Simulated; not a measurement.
# Te2Mo (001): surface energy and levels, part 2 of 2

Aim: for Te2Mo, cut the (001) surface, relax it and get its surface energy and levels.

DFT PBEsol, scalar-relativistic, plane waves, PAW. The steps go on from the part before.

## 4. All atoms of the slab relaxed

Input file input.yaml:

```yaml
crystal:
  lattice:
    - [3.4939942499, 0.0, 0.0]
    - [-1.746997125, 3.0258877811, 0.0]
    - [0.0, 0.0, 32.6191517305]
  atoms:
    - { symbol: Te, position: [0.6666666667, 0.3333333333, 0.2299262734] }
    - { symbol: Mo, position: [0.3333333333, 0.6666666667, 0.2852712594] }
    - { symbol: Te, position: [0.6666666667, 0.3333333333, 0.3406162454] }
    - { symbol: Te, position: [0.3333333333, 0.6666666667, 0.444655014] }
    - { symbol: Mo, position: [0.6666666667, 0.3333333333, 0.5] }
    - { symbol: Te, position: [0.3333333333, 0.6666666667, 0.555344986] }
    - { symbol: Te, position: [0.6666666667, 0.3333333333, 0.6593837546] }
    - { symbol: Mo, position: [0.3333333333, 0.6666666667, 0.7147287406] }
    - { symbol: Te, position: [0.6666666667, 0.3333333333, 0.7700737266] }
basis:
  ecutwfc: 420
kpoints:
  mp_grid: { grid: [9, 9, 1] }
hamiltonian:
  xc: pbesol
scf:
  occupations: { method: gaussian, width: 0.05 }
output:
  forces: true
  eigenvalues: true
  write_density: true
  write_potential: true
  elf: true
  volumetric_format: npy
relax:
  adjacent_minimum: "off"
  f_tol: 0.02
  max_steps: 60
efield:
  axis: 3
  dipole_correction: true
  ramp_width: 0.04
```

The run is started by

```sh
> dft run input.yaml --threads 1 --pin off --max-ram 2560MiB --backend cpu --events-out ev --progress --plain --runs-dir out
```

Log:

```text
Warning: RAYON_NUM_THREADS=1 ignored (pool sized by the plan → 1); use --threads N
Engine: dft, aarch64-unknown-linux-gnu
Pseudopotentials: kind: paw
Pseudopotential: Te, paw, valence charge 16, recommended cutoff 420 eV (normal), Te.paw
Pseudopotential: Mo, paw, valence charge 14, recommended cutoff 420 eV (normal), Mo.paw
Functional definition: PBEsol
  exchange = pbesol_x
  correlation = pbesol_c
Crystal: 9 atoms, lattice volume = 344.864 Å³
Basis set: ecut = 420 eV, 6739 PW (Γ), exchange–correlation on 48×48×450 points (8 copies of the dense FFT grid, shifted against one another)
Bands: 83, of which v1, the nominal top of the filled ones, is band 69 counted from 1 (68 counted from 0)
Symmetry: 6 space group operations
k-points: 12 of 81 (time reversal used)
Non-local potential: Te, projectors of the file, l = 0: 2, l = 1: 2, l = 2: 2, l = 3: 2
Non-local potential: Mo, projectors of the file, l = 0: 3, l = 1: 2, l = 2: 2, l = 3: 1
PAW form: soft (Blöchl's): semilocal exchange-correlation on the pseudo side does not see the compensation charge
PAW frozen core: Te, regenerated for the run's functional, and the local potential with it (the file was generated under x = pbe(κ = 0.804, μ = 0.2195149727645171), c = pbe(β = 0.06672455060314922))
PAW frozen core: Mo, regenerated for the run's functional, and the local potential with it (the file was generated under x = pbe(κ = 0.804, μ = 0.2195149727645171), c = pbe(β = 0.06672455060314922))
PAW one-centre angular grid: Te, 590 points (default); XC on 64 Gauss nodes
PAW one-centre angular grid: Mo, 590 points (default); XC on 64 Gauss nodes
Initial density: superposition of atomic densities (neutral atoms: chi_scale 0, normalization atom), corrected by the library's trained network
Initial wavefunctions: pseudopotential atomic-orbital guess
Functional: x = pbesol(κ = 0.804, μ = 0.12345679012345678), c = pbesol(β = 0.046)
SCF iter   1: F=—  HF=-56103.999101 eV  |F-HF|=—  |Δ(HF+E_count)|=         —  Δρ=4.53e-3  dr2=1.24e-1  ethr=1.77e-3  p=0.000 e·Å  D=1.21e-13 V/Å  ΔV_dip=-0.00 eV  dr2_dipole=1.64e-6  V_vac-E_F(+/−)=4.34/4.34 eV  ⟨swp⟩=9.2  Hψ=4162  notcnv=0  defer=4
efield: sawtooth ramp at fractional position 0.9800 (placed from the atoms, in the widest stretch of the axis that holds none; the zero of the levels goes with the place), width 0.0400; the density the first Hamiltonian is built on has a dipole p = 0.000 e·Å; the dipole correction subtracts the counter field D = 1.21e-13 V/Å, which shifts the + side's vacuum level by -0.00 eV against the − side's; the planar-averaged density in the ramp window peaks in size at 7.4e-5 e/Å³
preconditioner: auto → Resta (q_TF=auto, 2.342 Å⁻¹)  ε∞=5.1  [insulator: Δε(μ)=0.912 eV  Ē_g=7.256 eV  σ=0.050 eV  W_gap=1.00  n_scr=90 (ndim 8)  ℏωp=14.7 eV  f_vac=0.358  D(μ)=0.00/eV (n_scr^D=0)  ε∞_Penn≈5.1  vacuum switching on, ρ_ref=3.8e-3 e/Å³]
SCF iter   2: F=—  HF=-56103.994780 eV  |F-HF|=—  |Δ(HF+E_count)|=   4.32e-3  Δρ=2.45e-3  dr2=4.85e-2  ethr=8.99e-5  p=0.000 e·Å  D=1.30e-4 V/Å  ΔV_dip=-0.00 eV  dr2_dipole=3.72e-6  V_vac-E_F(+/−)=4.58/4.58 eV  ⟨swp⟩=2.0  Hψ=1529  notcnv=0  defer=78
SCF iter   3: F=—  HF=-56103.993403 eV  |F-HF|=—  |Δ(HF+E_count)|=   1.38e-3  Δρ=1.59e-3  dr2=5.36e-3  ethr=3.52e-5  p=-0.000 e·Å  D=-9.50e-6 V/Å  ΔV_dip=0.00 eV  dr2_dipole=1.25e-7  V_vac-E_F(+/−)=4.43/4.43 eV  ⟨swp⟩=2.1  Hψ=1178  notcnv=0  defer=78
SCF iter   4: F=—  HF=-56103.995365 eV  |F-HF|=—  |Δ(HF+E_count)|=   1.96e-3  Δρ=6.18e-4  dr2=3.06e-3  ethr=3.88e-6  p=0.000 e·Å  D=2.87e-5 V/Å  ΔV_dip=-0.00 eV  dr2_dipole=2.63e-7  V_vac-E_F(+/−)=4.40/4.40 eV  ⟨swp⟩=2.2  Hψ=1368  notcnv=0  defer=78
SCF iter   5: F=—  HF=-56103.995267 eV  |F-HF|=—  |Δ(HF+E_count)|=   9.78e-5  Δρ=1.49e-4  dr2=1.54e-4  ethr=2.22e-6  p=-0.000 e·Å  D=-4.81e-6 V/Å  ΔV_dip=0.00 eV  dr2_dipole=9.10e-9  V_vac-E_F(+/−)=4.39/4.39 eV  ⟨swp⟩=2.0  Hψ=1124  notcnv=0  defer=78
SCF iter   6: F=—  HF=-56103.995318 eV  |F-HF|=—  |Δ(HF+E_count)|=   5.12e-5  Δρ=7.93e-5  dr2=6.03e-5  ethr=1.12e-7  p=0.000 e·Å  D=8.02e-6 V/Å  ΔV_dip=-0.00 eV  dr2_dipole=1.46e-8  V_vac-E_F(+/−)=4.38/4.38 eV  ⟨swp⟩=2.2  Hψ=1209  notcnv=0  defer=78
SCF iter   7: F=—  HF=-56103.995324 eV  |F-HF|=—  |Δ(HF+E_count)|=   6.05e-6  Δρ=5.03e-5  dr2=2.90e-5  ethr=4.37e-8  p=-0.000 e·Å  D=-3.88e-6 V/Å  ΔV_dip=0.00 eV  dr2_dipole=8.40e-9  V_vac-E_F(+/−)=4.38/4.38 eV  ⟨swp⟩=2.1  Hψ=1174  notcnv=0  defer=78
SCF iter   8: F=-56103.995327 eV  HF=-56103.995327 eV  |F-HF|=3.10e-7  |Δ(HF+E_count)|=   2.74e-6  Δρ=2.03e-5  dr2=3.84e-6  ethr=7.25e-9  p=-0.000 e·Å  D=-1.00e-6 V/Å  ΔV_dip=0.00 eV  dr2_dipole=3.12e-10  V_vac-E_F(+/−)=4.37/4.37 eV  ⟨swp⟩=19.0  Hψ=8770  notcnv=0
SCF 1 converged in 8 iterations: F = -56103.995327 eV  dr2 = 3.84e-6
relax step   1: F+E_penalty+E_count = -56103.99532655 eV  Δ(F+E_penalty+E_count) = +0.000e0 eV  max|allowed force component| = 5.353e-2 eV/Å  Δτ_max = 0.0000 Å  (8 SCF iters, dr2 threshold 1.00e-5 eV, accepted)
[... 14 lines left out ...]
relax step   2: F+E_penalty+E_count = -56103.99452950 eV  Δ(F+E_penalty+E_count) = +7.970e-4 eV  max|allowed force component| = 1.138e-1 eV/Å  Δτ_max = 0.0186 Å  (8 SCF iters, rejected (line search))
[... 11 lines left out ...]
relax step   3: F+E_penalty+E_count = -56103.99554978 eV  Δ(F+E_penalty+E_count) = -2.232e-4 eV  max|allowed force component| = 1.300e-3 eV/Å  Δτ_max = 0.0089 Å  (8 SCF iters, accepted)
WARN: The output density's exchange-correlation potential varies sharply where the density is thin. Do not read a vacuum level from v_tot or v_xc, or from such a field of the output density. On a cell that repeats whose density bears no net charge and no dipole along the vacuum's axis use v_es (v_loc + v_h of the components); under efield.dipole_correction with no amplitude use v_es + v_field, which holds any external_charges[].barrier, or the levels of the report's work_function block, which leave it out; under a non-zero efield.amplitude the vacuum is tilted and has no level; on a cell that repeats and bears such a dipole with no correction it is tilted too, and efield.dipole_correction with no amplitude gives each side of its ramp a level where efield: is served; in a cell that repeats whose density bears a net charge (total_charge, or a fill off its count) it is curved and has none; of a slab under crystal.periodic whose density bears no net charge use v_es, which has a level on each side, short of where the two are joined; of another it falls or rises all the way out and has none; of a slab beside external_charges read slab_vacuum_level instead, which it has where they leave it neutral. The grid or the basis barely resolves most such structure, and the values can differ between equally converged runs; as a rule a tighter scf.convergence.dr2_threshold does not remove it. Where the density itself ripples (under the LDA too) a higher basis.ecutwfc lessens it. The files hold the spikes' plane waves up to the density's cutoff. Files: v_tot_of_output_density and the like, and their columns of v_z.tsv (output.write_potential); v_xc_of_output_density and the like, and their columns of v_comp_z.tsv (output.write_potential_components). Measured: with its Gaussian average of σ = 0.25 Å subtracted twice, the exchange-correlation potential is over 0.1 eV at 267 of the grid points where the equally averaged density (valence and model cores) is under 1e-3 e/Å³, and 0.518 eV at the most among them, at an averaged density of 1.2e-8 e/Å³. See output.write_potential in the manual, Limitations
SCF converged after 8 iterations
Free energy (F): -56103.995550 eV
Harris-Foulkes:  -56103.995550 eV  (|F-HF|=6.44e-9)
Internal energy: -56103.995550 eV  (E = F + TS)
E sigma→0 (E₀):  -56103.995550 eV
Fermi energy:    6.767058 eV
Dipole field:    D = -0.000002 V/Å  (p = -0.000003 e·Å, saw-weighted, corrected)
Work function:   Φ+ = 4.3726 eV   Φ− = 4.3725 eV
Levels:          The Fermi level and band energies are counted from a zero that moves with the ramp; work functions are not
--- Per-component energies (eV) ---
  E_band       = -2551.977461
  E_kinetic    = 2417.692343
  E_local      = -132823.416455  (includes V_loc(G=0)·N_el)
  E_nonlocal   = -1408.749652
  E_hartree    = 66649.640236
  E_xc         = -1291.142877
  E_vxc        = -1315.395426  (∫ρ·V_xc dr)
  E_paw        = -36943.060658  (= ΣΔE_a)
  E_vpaw       = -2721.367919  (= ΣTr[D̂ρ^β])
  E_aug_tail   = -0.000885  (compensation charges beyond the density's cutoff)
  E_efield     = 0.000000  (sawtooth field / dipole correction)
  E_vefield    = 0.000000  (∫n·V_field dr)
  E_ewald      = 47292.165609
  E_core_change = 2.876789  (= ΣΔE_core)
  E_smearing   = -0.000000  (= −TS)
  E_closure    = 0.000000  (closes the sum)
  Σ components = -56103.995550   (vs F -56103.995550, Δ=0.00e0)
--- Forces (eV/Å), atoms counted from 1 ---
  atom   1  Te     0.00000000    -0.00000000     0.00129321
  atom   2  Mo    -0.00000000     0.00000000     0.00000469
  atom   3  Te     0.00000000    -0.00000000    -0.00021037
  atom   4  Te    -0.00000000     0.00000000     0.00080395
  atom   5  Mo     0.00000000    -0.00000000     0.00000701
  atom   6  Te    -0.00000000     0.00000000    -0.00081076
  atom   7  Te     0.00000000    -0.00000000     0.00021324
  atom   8  Mo     0.00000000     0.00000000    -0.00000063
  atom   9  Te     0.00000000    -0.00000000    -0.00129989
  max |Σ_I F_I| component: 4.53e-7 eV/Å
--- Band table (eV; the first three rows and the last of 12) ---
  k-point 0: bands = ["-54.3324", "-54.3292", "-54.3292", "-30.2588", "-30.2588", "-30.2481", "-30.2481", "-30.2481", "-30.2481", "-30.2465", "-30.2465", "-30.2294", "-30.2294", "-30.2294", "-30.2294", "-30.1923", "-30.1923", "-30.1821", "-30.1821", "-30.1814", "-30.1814", "-30.1807", "-30.1807", "-30.1721", "-30.1633", "-30.1617", "-30.1614", "-30.1578", "-30.1578", "-30.1578", "-30.1578", "-30.1358", "-30.1358", "-28.5381", "-28.5363", "-28.5363", "-28.3646", "-28.3646", "-28.3605", "-28.3605", "-28.3605", "-28.3605", "-6.7219", "-6.6084", "-6.4889", "-5.8071", "-5.6125", "-5.4579", "0.5666", "0.9972", "1.4908", "3.5260", "4.3039", "4.5655", "4.5655", "4.5719", "4.5719", "4.5760", "4.5760", "5.1524", "5.3618", "5.3618", "5.3754", "5.3754", "5.3857", "5.3857", "5.4507", "6.1709", "6.3021", "9.3836", "9.3836", "9.4323", "9.4323", "9.4880", "9.4880", "9.6634", "9.6634", "9.7607", "9.7607", "9.8280", "9.8280", "10.5898", "10.7215"]
[... 3 lines left out ...]
--- Relaxed structure (3 steps of the walk, 2 accepted, 0 SCFs on fresh bases) ---
  F+E_penalty+E_count = -56103.99554978 eV   max|allowed force component| = 1.300e-3 eV/Å
  atoms:
    - { symbol: Te, position: [0.6666666666666666, 0.3333333333333333, 0.23020008423937494] }
    - { symbol: Mo, position: [0.3333333333333333, 0.6666666666666665, 0.2854268394081326] }
    - { symbol: Te, position: [0.6666666666666666, 0.3333333333333333, 0.3408042309232743] }
    - { symbol: Te, position: [0.3333333333333333, 0.6666666666666665, 0.4446507352946875] }
    - { symbol: Mo, position: [0.6666666666666666, 0.3333333333333333, 0.49999999084489205] }
    - { symbol: Te, position: [0.3333333333333333, 0.6666666666666665, 0.5553492641811677] }
    - { symbol: Te, position: [0.6666666666666666, 0.3333333333333333, 0.6591957644332586] }
    - { symbol: Mo, position: [0.3333333333333333, 0.6666666666666665, 0.7145731612026125] }
    - { symbol: Te, position: [0.6666666666666666, 0.3333333333333333, 0.7697999294725991] }
```

Run time: 2.8 min. Hardware: 1 thread of Arm Neoverse V1, shared host; peak memory 0.65 GiB.

The steps of the relaxation:

| step | E - E(step 1) (eV/cell) | largest force component (eV/Å) |
| --- | --- | --- |
| 1 | 0.0000 | 0.0535 |
| 2 | 0.0008 | 0.1138 |
| 3 | -0.0002 | 0.0013 |

Step 1 is the start. Step 2 was tried and not accepted.

Read from this run: gap on the mesh 0.93 eV; ionisation potential 4.84 eV; electron affinity 3.90 eV.

Plane-averaged electrostatic potential energy of an electron across the slab, counted from the valence-band top:

(z (Å), V (eV)): (1.74, 4.84), (2.32, 4.84), (2.90, 4.84), (3.48, 4.84), (4.06, 4.83), (4.64, 4.82), (5.22, 4.73), (5.80, 4.28), (6.38, 1.97), (7.25, -1.30), (7.83, -2.24), (8.41, -4.88), (8.99, -12.05), (9.57, -12.91), (10.15, -4.96), (10.73, -3.04), (11.31, -0.66), (11.89, -2.38), (12.47, 3.22), (13.05, 3.55), (13.63, -1.10), (14.21, -1.67), (14.79, -1.82), (15.37, -4.85), (15.95, -11.44), (16.82, -9.01), (17.40, -4.97), (17.98, -0.35), (18.56, -2.95), (19.14, 0.84), (19.72, 3.79), (20.30, 2.51), (20.88, -3.36), (21.46, 0.19), (22.04, -4.38), (22.62, -6.10), (23.20, -14.26), (23.78, -9.71), (24.36, -4.97), (24.94, -0.65), (25.52, -2.67), (26.39, 2.94), (26.97, 4.47), (27.55, 4.76), (28.12, 4.82), (28.70, 4.83), (29.28, 4.84), (29.86, 4.84), (30.44, 4.84), (31.02, 4.84)

Density in a lattice plane of the grid's cell (edges 3.49 and 32.62 Å, at 0.333 of the third edge), which holds Te and Mo.

Ten even steps from ' ' (0.00 e/Å³) to '@' (12.22 e/Å³):
```
            
            
            
            
        ::  
            
      ::@@::
            
            
      --++--
            
            
      ::@@::
            
        ::  
            
            
            
            
            
```
Columns run along the first of these edges and rows up along the second, over one cell in 6 and 20 even steps from the bottom left corner. Atoms in the plane (fractional): Te at (0.67, 0.23), Te at (0.67, 0.34), Mo at (0.67, 0.50), Te at (0.67, 0.66), Te at (0.67, 0.77).

ELF in the same plane.

Ten even steps from ' ' (0.00) to '@' (0.74):
```
            
            
      ::==::
%%..%%@@%%@@
##::##++--++
::::::++++++
##::##==  ==
..--........
##**##++--++
::==::@@--@@
##**##++--++
..--........
##::##==  ==
::::::++++++
##::##++--++
%%..%%@@%%@@
      ::==::
            
            
            
```
Columns run along the first of these edges and rows up along the second, over one cell in 6 and 20 even steps from the bottom left corner. Atoms in the plane (fractional): Te at (0.67, 0.23), Te at (0.67, 0.34), Mo at (0.67, 0.50), Te at (0.67, 0.66), Te at (0.67, 0.77).

Both are smooth fields of the valence electrons: close to the nuclei they are not physical.

The highest ELF values outside the cores: 0.87 beside Te, off the lines to its neighbours, 1.5 Å from Te; 0.64 on the Te–Mo line, 1.2 Å from Te.

## 5. Surface energy and levels of (001)

γ = (E_slab − N E_bulk) / (2A); here N = 9 and A = 10.57 Å².

|  | as cut | relaxed |
| --- | --- | --- |
| surface energy, mean of both faces | 0.06 J/m² | 0.06 J/m² |
| gap of the slab on the mesh | 0.94 eV | 0.93 eV |
| dipole along +c (e·Å/cell) | 0.000 | 0.000 |

Spacings of the planes, from the bottom up:

| plane | atoms | spacing to the next, as cut (Å) | relaxed (Å) | change (%) | rumpling (Å) |
| --- | --- | --- | --- | --- | --- |
| 1 | Te | 1.805 | 1.801 | -0.2 | 0.000 |
| 2 | Mo | 1.805 | 1.806 | +0.1 | 0.000 |
| 3 | Te | 3.394 | 3.387 | -0.2 | 0.000 |
| 4 | Te | 1.805 | 1.805 | 0.0 | 0.000 |
| 5 | Mo | 1.805 | 1.805 | 0.0 | 0.000 |
| 6 | Te | 3.394 | 3.387 | -0.2 | 0.000 |
| 7 | Te | 1.805 | 1.806 | +0.1 | 0.000 |
| 8 | Mo | 1.805 | 1.801 | -0.2 | 0.000 |
| 9 | Te |  |  |  | 0.000 |

## 6. Outcome

What follows sums up all 2 parts.

| quantity | value |
| --- | --- |
| surface energy, (001), cut with Te on top | 0.06 J/m² |

**Reading.** On (001) the top spacing stays within 0.3 %, and relaxation gains 0.000 J/m² a face. The cut goes through weak bonds, and this functional has no dispersion term. Spin-orbit coupling is left out, which matters for the bands of Te.
